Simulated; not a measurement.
# C4H6F4: a spread of methods and bases, part 2 of 2

Gaussian basis; the settings change from run to run. Earlier steps stand in the parts before.

**7. SVWN5/pcseg-2**

Set apart from the defaults: the search for lower states set to off.

in.yaml reads:

```yaml
crystal:
  periodic: [false, false, false]
  atoms:
    - {symbol: C, position_ang: [-0.795700, -1.319256, 0.715685]}
    - {symbol: C, position_ang: [-0.777440, -0.377573, -0.454098]}
    - {symbol: F, position_ang: [-0.228975, -1.018795, -1.535080]}
    - {symbol: F, position_ang: [-2.066409, -0.089817, -0.805884]}
    - {symbol: C, position_ang: [-0.061012, 0.947259, -0.279613]}
    - {symbol: C, position_ang: [1.430777, 0.839326, -0.104642]}
    - {symbol: F, position_ang: [1.973221, 2.082072, -0.149631]}
    - {symbol: F, position_ang: [1.741481, 0.315919, 1.112817]}
    - {symbol: H, position_ang: [0.216048, -1.621584, 0.979943]}
    - {symbol: H, position_ang: [-1.254439, -0.833358, 1.576868]}
    - {symbol: H, position_ang: [-1.380808, -2.198228, 0.444577]}
    - {symbol: H, position_ang: [-0.250159, 1.535351, -1.180016]}
    - {symbol: H, position_ang: [-0.478518, 1.483568, 0.574822]}
    - {symbol: H, position_ang: [1.918834, 0.225914, -0.867047]}
basis:
  gaussian: {orbitals: pcseg-2}
hamiltonian: {xc: {name: SVWN5}}
scf: {lower_state_search: off}
output: {forces: true}
```

Command:

```sh
$ dft run in.yaml --threads 2 --pin off --events-out ev --progress --plain --max-ram 32768MiB --backend cuda --devices 0, --max-vram 18GiB
```

Log (excerpt; [...] marks lines left out):

```text
Functional definition: SVWN5
  name "SVWN5"
  cite "Dirac, Proc. Camb. Phil. Soc. 26, 376 (1930) doi:10.1017/S0305004100016108"
  cite "Slater, Phys. Rev. 81, 385 (1951) doi:10.1103/PhysRev.81.385"
  cite "Vosko, Wilk & Nusair, Can. J. Phys. 58, 1200 (1980) doi:10.1139/p80-159"
[...]
1572 factors; their error is unknown
[...]
mean field -15012.64697437 eV, -551.7046003707 hartree, gradient 3.2e-6 eV, S^2 0.000000; 0 other end points of the search recorded, 0 dependent functions left out
[...]
reference -15012.64701771 eV, -551.7046019633 hartree; 33, 33 occupied and 291, 291 virtual orbitals, 1572 factors
Total energy: -15012.64701771 eV, -551.7046019633 hartree
Atom 0 at    -0.795700    -1.319256     0.715685 Å, force     0.009619     0.408603    -0.457951 eV/Å
Atom 1 at    -0.777440    -0.377573    -0.454098 Å, force     0.104368     0.010778     0.241173 eV/Å
[...]
Atom 6 at     1.973221     2.082072    -0.149631 Å, force    -0.029516    -0.013378     0.007407 eV/Å
Atom 7 at     1.741481     0.315919     1.112817 Å, force    -0.067712    -0.030026    -0.006536 eV/Å
Atom 8 at     0.216048    -1.621584     0.979943 Å, force     0.338946    -0.058415     0.084589 eV/Å
Atom 9 at    -1.254439    -0.833358     1.576868 Å, force    -0.118214     0.145048     0.237238 eV/Å
Atom 10 at    -1.380808    -2.198228     0.444577 Å, force    -0.164580    -0.237799    -0.098706 eV/Å
Atom 11 at    -0.250159     1.535351    -1.180016 Å, force    -0.064841     0.162851    -0.284836 eV/Å
Atom 12 at    -0.478518     1.483568     0.574822 Å, force    -0.110470     0.154628     0.274683 eV/Å
Atom 13 at     1.918834     0.225914    -0.867047 Å, force     0.154710    -0.251296    -0.293082 eV/Å
Dipole moment:    -0.075262    -0.094303     0.136915 e Å
Checks for a lower state left out: stability, starts, cluster_reference, orbital_swaps, neighbouring_geometries, increment
```

Run time: 13 s. Hardware: 1 × H100 (card shared with other runs) with 2 threads of AMD EPYC 7R13, shared host; peak host memory 0.83 GiB.

Largest force 0.643 eV/Å, dipole 0.88 D.

**8. B3LYP/aug-cc-pVDZ**

Options: atoms shaken by 0.03 Å, D3(BJ) with three-body dispersion, high accuracy.

in.yaml reads:

```yaml
crystal:
  periodic: [false, false, false]
  atoms:
    - {symbol: C, position_ang: [-0.783385, -1.330440, 0.703589]}
    - {symbol: C, position_ang: [-0.748144, -0.363441, -0.489291]}
    - {symbol: F, position_ang: [-0.254778, -1.034851, -1.537929]}
    - {symbol: F, position_ang: [-2.109741, -0.097665, -0.765653]}
    - {symbol: C, position_ang: [-0.084141, 0.996532, -0.294742]}
    - {symbol: C, position_ang: [1.459911, 0.848322, -0.090270]}
    - {symbol: F, position_ang: [1.989796, 2.094294, -0.158933]}
    - {symbol: F, position_ang: [1.678833, 0.355031, 1.042072]}
    - {symbol: H, position_ang: [0.243732, -1.670429, 1.015342]}
    - {symbol: H, position_ang: [-1.247152, -0.813041, 1.550621]}
    - {symbol: H, position_ang: [-1.365228, -2.247225, 0.396802]}
    - {symbol: H, position_ang: [-0.216758, 1.507445, -1.142937]}
    - {symbol: H, position_ang: [-0.481423, 1.507621, 0.583395]}
    - {symbol: H, position_ang: [1.947470, 0.243197, -0.855686]}
basis:
  gaussian: {orbitals: aug-cc-pVDZ}
hamiltonian: {xc: {name: B3LYP}, dispersion: d3bjatm}
accuracy: high
output: {forces: true}
```

Command:

```sh
$ dft run in.yaml --threads 2 --pin off --events-out ev --progress --plain --max-ram 32768MiB --backend cpu
```

Log (excerpt; [...] marks lines left out):

```text
Functional definition: B3LYP
  name "B3LYP"
  cite "Stephens, Devlin, Chabalowski & Frisch, J. Phys. Chem. 98, 11623 (1994) doi:10.1021/j100096a001"
  cite "Becke, Phys. Rev. A 38, 3098 (1988) doi:10.1103/PhysRevA.38.3098"
  cite "Lee, Yang & Parr, Phys. Rev. B 37, 785 (1988) doi:10.1103/PhysRevB.37.785"
  cite "Vosko, Wilk & Nusair, Can. J. Phys. 58, 1200 (1980) doi:10.1139/p80-159"
[...]
4817 factors; integrals over basis functions are off by at most 3.5e-9 eV
[...]
mean field -15115.13420394 eV, -555.4709365887 hartree, gradient 3.3e-8 eV, S^2 0.000000; 0 other end points of the search recorded, 0 dependent functions left out
[...]
reference -15115.13426507 eV, -555.4709388355 hartree; 33, 33 occupied and 205, 205 virtual orbitals, 4817 factors
Total energy: -15115.59318436 eV, -555.4878038083 hartree
[...]
Atom 4 at    -0.084141     0.996532    -0.294742 Å, force     1.849628    -2.906802     2.684560 eV/Å
Atom 5 at     1.459911     0.848322    -0.090270 Å, force    -2.838638     1.225819    -4.603859 eV/Å
Atom 6 at     1.989796     2.094294    -0.158933 Å, force     0.696581     1.205394     0.027699 eV/Å
Atom 7 at     1.678833     0.355031     1.042072 Å, force     1.492841    -2.128639     5.391436 eV/Å
Atom 8 at     0.243732    -1.670429     1.015342 Å, force    -0.777611     0.395705    -0.362520 eV/Å
Atom 9 at    -1.247152    -0.813041     1.550621 Å, force    -0.109770    -0.195704     0.051287 eV/Å
Atom 10 at    -1.365228    -2.247225     0.396802 Å, force     0.365211     0.918903     0.338974 eV/Å
Atom 11 at    -0.216758     1.507445    -1.142937 Å, force    -0.785370     2.456771    -3.504373 eV/Å
Atom 12 at    -0.481423     1.507621     0.583395 Å, force    -0.176467     0.065584    -0.001217 eV/Å
Atom 13 at     1.947470     0.243197    -0.855686 Å, force     0.080551    -0.143237    -0.419524 eV/Å
Dipole moment:     0.074627    -0.122162     0.176594 e Å
```

Wall time 36 s (2 threads of AMD EPYC 7R13, shared host); peak memory 2.1 GiB.

Largest force 5.986 eV/Å, dipole 1.09 D.

**9. RPBE/6-31++G****

Set apart from the defaults: D3(BJ) with three-body dispersion.

in.yaml reads:

```yaml
crystal:
  periodic: [false, false, false]
  atoms:
    - {symbol: C, position_ang: [-0.795700, -1.319256, 0.715685]}
    - {symbol: C, position_ang: [-0.777440, -0.377573, -0.454098]}
    - {symbol: F, position_ang: [-0.228975, -1.018795, -1.535080]}
    - {symbol: F, position_ang: [-2.066409, -0.089817, -0.805884]}
    - {symbol: C, position_ang: [-0.061012, 0.947259, -0.279613]}
    - {symbol: C, position_ang: [1.430777, 0.839326, -0.104642]}
    - {symbol: F, position_ang: [1.973221, 2.082072, -0.149631]}
    - {symbol: F, position_ang: [1.741481, 0.315919, 1.112817]}
    - {symbol: H, position_ang: [0.216048, -1.621584, 0.979943]}
    - {symbol: H, position_ang: [-1.254439, -0.833358, 1.576868]}
    - {symbol: H, position_ang: [-1.380808, -2.198228, 0.444577]}
    - {symbol: H, position_ang: [-0.250159, 1.535351, -1.180016]}
    - {symbol: H, position_ang: [-0.478518, 1.483568, 0.574822]}
    - {symbol: H, position_ang: [1.918834, 0.225914, -0.867047]}
basis:
  gaussian: {orbitals: "6-31++G**"}
hamiltonian: {xc: {name: RPBE}, dispersion: d3bjatm}
```

Same command.

Log:

```text
Functional definition: RPBE
  name "RPBE"
  cite "Hammer, Hansen & Nørskov, Phys. Rev. B 59, 7413 (1999) doi:10.1103/PhysRevB.59.7413"
  cite "Perdew, Burke & Ernzerhof, Phys. Rev. Lett. 77, 3865 (1996) doi:10.1103/PhysRevLett.77.3865"
  parameter kappa = 0.804
  parameter beta = 0.06672455060314922
  exchange = rpbe_x(kappa = kappa, mu = beta*pi^2/3)
  correlation = pbe_c(beta = beta)
1756 factors; their error is unknown
mean field evaluation 1: about -15101.0687 eV, gradient 7.5e1 eV
mean field evaluation 2: about -15090.7948 eV, gradient 9.4e1 eV
mean field evaluation 4: about -15113.4857 eV, gradient 7.3e0 eV
mean field evaluation 8: about -15113.5661 eV, gradient 2.1e-1 eV
mean field evaluation 16: about -15113.4625 eV, gradient 4.3e-4 eV
mean field -15113.46252471 eV, -555.4095035101 hartree, gradient 5.6e-5 eV, S^2 0.000000; 0 other end points of the search recorded, 0 dependent functions left out
reference -15113.46260328 eV, -555.4095063978 hartree; 33, 33 occupied and 155, 155 virtual orbitals, 1756 factors
Total energy: -15114.71907250 eV, -555.4556807898 hartree
```

Wall time 3.4 s (2 threads of AMD EPYC 7R13, shared host); peak memory 0.3 GiB.

**10. wPBEh/def2-TZVPP**

Options: atoms shaken by 0.15 Å, a point charge of 2.00 e beside it, relativity set to none, the search for lower states set to off.

in.yaml reads:

```yaml
crystal:
  periodic: [false, false, false]
  atoms:
    - {symbol: C, position_ang: [-0.559702, -1.414506, 0.578489]}
    - {symbol: C, position_ang: [-1.128125, -0.273869, -0.645755]}
    - {symbol: F, position_ang: [0.040917, -0.831413, -1.188160]}
    - {symbol: F, position_ang: [-2.209373, 0.106436, -0.845467]}
    - {symbol: C, position_ang: [0.179552, 1.204574, -0.242446]}
    - {symbol: C, position_ang: [1.230024, 0.857204, -0.089343]}
    - {symbol: F, position_ang: [2.146700, 2.019556, -0.095134]}
    - {symbol: F, position_ang: [1.730043, 0.085615, 1.071574]}
    - {symbol: H, position_ang: [0.008884, -1.659005, 0.942178]}
    - {symbol: H, position_ang: [-0.989820, -1.014870, 1.707387]}
    - {symbol: H, position_ang: [-1.177122, -2.382061, 0.521148]}
    - {symbol: H, position_ang: [-0.310108, 1.436468, -1.300716]}
    - {symbol: H, position_ang: [-0.421522, 1.653186, 0.575396]}
    - {symbol: H, position_ang: [1.997147, 0.501839, -0.787617]}
basis:
  gaussian: {orbitals: def2-TZVPP, point_charges: [{charge: 2.00, position_ang: [5.246, 0.281, -0.742]}]}
hamiltonian: {xc: {name: wPBEh}, pseudopotentials: {relativity: none}}
scf: {lower_state_search: off}
output: {forces: true}
```

Command:

```sh
$ dft run in.yaml --threads 2 --pin off --events-out ev --progress --plain --max-ram 32768MiB --backend cuda --devices 0, --max-vram 18GiB
```

Log (excerpt; [...] marks lines left out):

```text
Functional definition: wPBEh
  name "wPBEh"
  cite "Heyd, Scuseria & Ernzerhof, J. Chem. Phys. 118, 8207 (2003) doi:10.1063/1.1564060"
  cite "Krukau, Vydrov, Izmaylov & Scuseria, J. Chem. Phys. 125, 224106 (2006) doi:10.1063/1.2404663"
  cite "Heyd & Scuseria, J. Chem. Phys. 120, 7274 (2004) doi:10.1063/1.1668634"
  cite "Ernzerhof & Perdew, J. Chem. Phys. 109, 3313 (1998) doi:10.1063/1.476928"
  cite "Perdew, Burke & Ernzerhof, Phys. Rev. Lett. 77, 3865 (1996) doi:10.1103/PhysRevLett.77.3865"
  parent pbe
[...]
1698 factors; their error is unknown
120 factors; integrals over basis functions are off by at most 2.6e-7 eV
[...]
mean field -15088.60467072 eV, -554.4959942252 hartree, gradient 8.8e-6 eV, S^2 0.000000; 0 other end points of the search recorded, 0 dependent functions left out
[...]
Atom 6 at     2.146700     2.019556    -0.095134 Å, force     1.802297     2.036921     1.423292 eV/Å
Atom 7 at     1.730043     0.085615     1.071574 Å, force    -0.947482     1.204981    -0.574994 eV/Å
Atom 8 at     0.008884    -1.659005     0.942178 Å, force    36.342266   -12.495839    17.986048 eV/Å
Atom 9 at    -0.989820    -1.014870     1.707387 Å, force     0.019714    -0.756607    -2.752675 eV/Å
Atom 10 at    -1.177122    -2.382061     0.521148 Å, force     0.289185     1.503490    -0.531049 eV/Å
Atom 11 at    -0.310108     1.436468    -1.300716 Å, force     1.986609     0.607321     2.233585 eV/Å
Atom 12 at    -0.421522     1.653186     0.575396 Å, force     0.789488     0.266024    -0.502295 eV/Å
Atom 13 at     1.997147     0.501839    -0.787617 Å, force    -1.629262    -1.945084    -1.265630 eV/Å
Dipole moment:    -1.853320    -0.370807    -0.323754 e Å
Checks for a lower state left out: stability, starts, cluster_reference, orbital_swaps, neighbouring_geometries, increment
```

Run time: 28 s. Hardware: 1 × H100 (card shared with other runs) with 2 threads of AMD EPYC 7R13, shared host; peak host memory 0.9 GiB.

Largest force 46.840 eV/Å, dipole 9.21 D.

**11. All runs side by side**

```
                 level  charge  multiplicity              geometry  functions  energy (eV)   time
       B3LYP/def2-SVPD       0             3               relaxed        220   -15094.749   91 s
     B97M-V/def2-TZVPP       0             3               relaxed        332   -15107.539   56 s
   r2SCANh/aug-pcseg-2       0             1               relaxed        506   -15112.563   15 s
  rPW86-PBE/def2-mTZVP       0             1               relaxed        170   -15146.534  6.5 s
rPW86-PBE/ANO-RCC-VTZP       0             1               relaxed        324   -15159.521   14 s
         SVWN5/pcseg-2       0             1               relaxed        324   -15012.647   13 s
     B3LYP/aug-cc-pVDZ       0             1                shaken        238   -15115.593   36 s
        RPBE/6-31++G**       0             1               relaxed        188   -15114.719  3.4 s
      wPBEh/def2-TZVPP       0             1  shaken, point charge        332   -15088.605   28 s
```

**12. Results**

What follows sums up all 2 parts.

| quantity | value |
| --- | --- |
| runs | 9 |
| quickest | RPBE/6-31++G**, 3.4 s |
| slowest | B3LYP/def2-SVPD, 91 s |
| spread of total energies, same state and geometry | 146.9 eV |
| dipole, same state and geometry | 0.86 to 0.88 D |

In words: B3LYP/def2-SVPD took 27 times as long as RPBE/6-31++G**. The jobs differ in tasks and options as well as level. Total energies at one charge and spin differ by 147 eV between levels, so only differences within one level mean anything. At the PBE0-D4/def2-TZVP geometry and in the same state, runs without warnings or point charges leave forces up to 1.25 eV/Å (rPW86-PBE/ANO-RCC-VTZP), against 6.0 eV/Å where the atoms were moved.
